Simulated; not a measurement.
**BeBH (triplet): trial inputs and their diagnosis at angle Be2–B1–H3 = 136.0°**

2 inputs are run for BeBH (triplet) as typed; the log has to tell whether the result can be used and what must change.

The runs use an electronic-structure code, Gaussian basis; the settings change from run to run.

11 further runs of the same task are left out: 7 that didn't finish, 4 set aside as unsound or not needed.

**1. What is computed**

The geometry derives from a PBE0/def2-TZVP stationary point (not a proven minimum). One angle is set to the value named; bond lengths are kept.

3 atoms, charge 0, spin multiplicity 3.

Atoms are counted from 1 here; the program's logs count them from 0.

Bond lengths: B1–Be2 1.813 Å, B1–H3 1.189 Å. Angles: Be2–B1–H3 136.0°.

**2. Attempt 1**

The input, in.yaml:

```yaml
crystal:
  periodic: [false, false, false]
  atoms:
    - {symbol: B, position_ang: [-0.315355, 0.000000, 0.673811]}
    - {symbol: Be, position_ang: [0.363737, 0.000000, -1.007000]}
    - {symbol: H, position_ang: [0.130201, 0.000000, 1.776598]}
basis:
  gaussian: {orbitals: 6-31G, fitting: {mean_field: def2-universal-jkfit}}
magnetization: {spin_polarized: false, initial_magnetization: 2}
correlation: {method: fic_mrcisd_q, electrons: all, active_space: {window: {electrons: 4, orbitals: 4}, states: [{multiplicity: 3, weights: [0]}]}}
scf: {omitted_lower_state_checks: [cluster_reference]}
```

Started as:

```
dft run in.yaml --threads 1 --pin off --events-out ev --progress --plain --max-ram 2393MiB
```

The program printed:

```text
Error: set 0 asks for 1 states and needs as many positive weights; it has [0.0]
```

Wall time 0.03 s (1 thread of Intel Xeon at 2.60GHz, shared host).

What is wrong: The run was refused. The list of states asked for (weights, spin or count) can't be met. To mend it, mend what the message names.

**3. Attempt 2**

The input, in.yaml:

```yaml
crystal:
  periodic: [false, false, false]
  atoms:
    - {symbol: B, position_ang: [-0.315355, 0.000000, 0.673811]}
    - {symbol: Be, position_ang: [0.363737, 0.000000, -1.007000]}
    - {symbol: H, position_ang: [0.130201, 0.000000, 1.776598]}
basis:
  gaussian: {orbitals: 6-31G}
magnetization: {spin_polarized: true, initial_magnetization: 10}
correlation: {method: ccsdt_q, electrons: outside_noble_gas}
scf: {lower_state_search: off}
output: {forces: true}
```

Launched as before.

The program printed, cut to the lines that bear on the results:

```text
Functional definition: HF
  name "HF"
  cite "Fock, Z. Phys. 61, 126 (1930) doi:10.1007/BF01340294"
  parent pbe
[...]
452 factors; integrals over basis functions are off by at most 2.5e-7 eV
[...]
a density is far from that of the atoms, so the factors are made again for it
476 factors; integrals over basis functions are off by at most 2.0e-8 eV
[...]
mean field -763.31255464 eV, -28.0512189910 hartree, gradient 9.4e-6 eV, S^2 30.000000; 1 other end points of the search recorded, 0 dependent functions left out
reference -763.31255464 eV, -28.0512189910 hartree; 10, 0 occupied and 10, 20 virtual orbitals, 476 factors
second order -0.19400897 eV of doubles, -0.00000000 eV of singles
cycle   1  -0.25122530 eV  change   -5.7e-2 eV  update   2.3e-2
[...]
cycle  10  -0.28921355 eV  change    3.1e-7 eV  update   5.9e-7
perturbative correction 0.00004467 eV, 0.0000016414 hartree
[...]
Total energy: -763.60172352 eV, -28.0618457517 hartree
Atom 0 at    -0.315355     0.000000     0.673811 Å, force    -7.650777     0.000000   -11.067329 eV/Å
Atom 1 at     0.363737     0.000000    -1.007000 Å, force     1.683119    -0.000000    -5.048741 eV/Å
Atom 2 at     0.130201     0.000000     1.776598 Å, force     5.967659    -0.000000    16.116070 eV/Å
Dipole moment:    -0.344739     0.000000     0.415738 e Å
Checks for a lower state left out: starts, cluster_reference, orbital_swaps, neighbouring_geometries, increment
```

It took 5.5 s on 1 thread of Intel Xeon at 2.60GHz, shared host.

What is wrong: The run converged, which proves nothing about the input. Far too many unpaired electrons are asked for. Its energy belongs to the state of multiplicity 11, not to the triplet that was meant. To mend it, set initial_magnetization to that of the wanted state.

**4. How the runs ended**

| attempt | level | ended | cause | time |
| --- | --- | --- | --- | --- |
| 1 | MRCISD+Q(4,4)/6-31G | refused | the list of states asked for (weights, spin or count) can't be met | 0.03 s |
| 2 | CCSDT(Q) on UHF/6-31G | converged | far too many unpaired electrons are asked for | 5.5 s |

1 refused, 1 converged. The input that converges on a wrong geometry or spin is the dangerous one: no error points at it, so geometry and ⟨S²⟩ have to be checked.
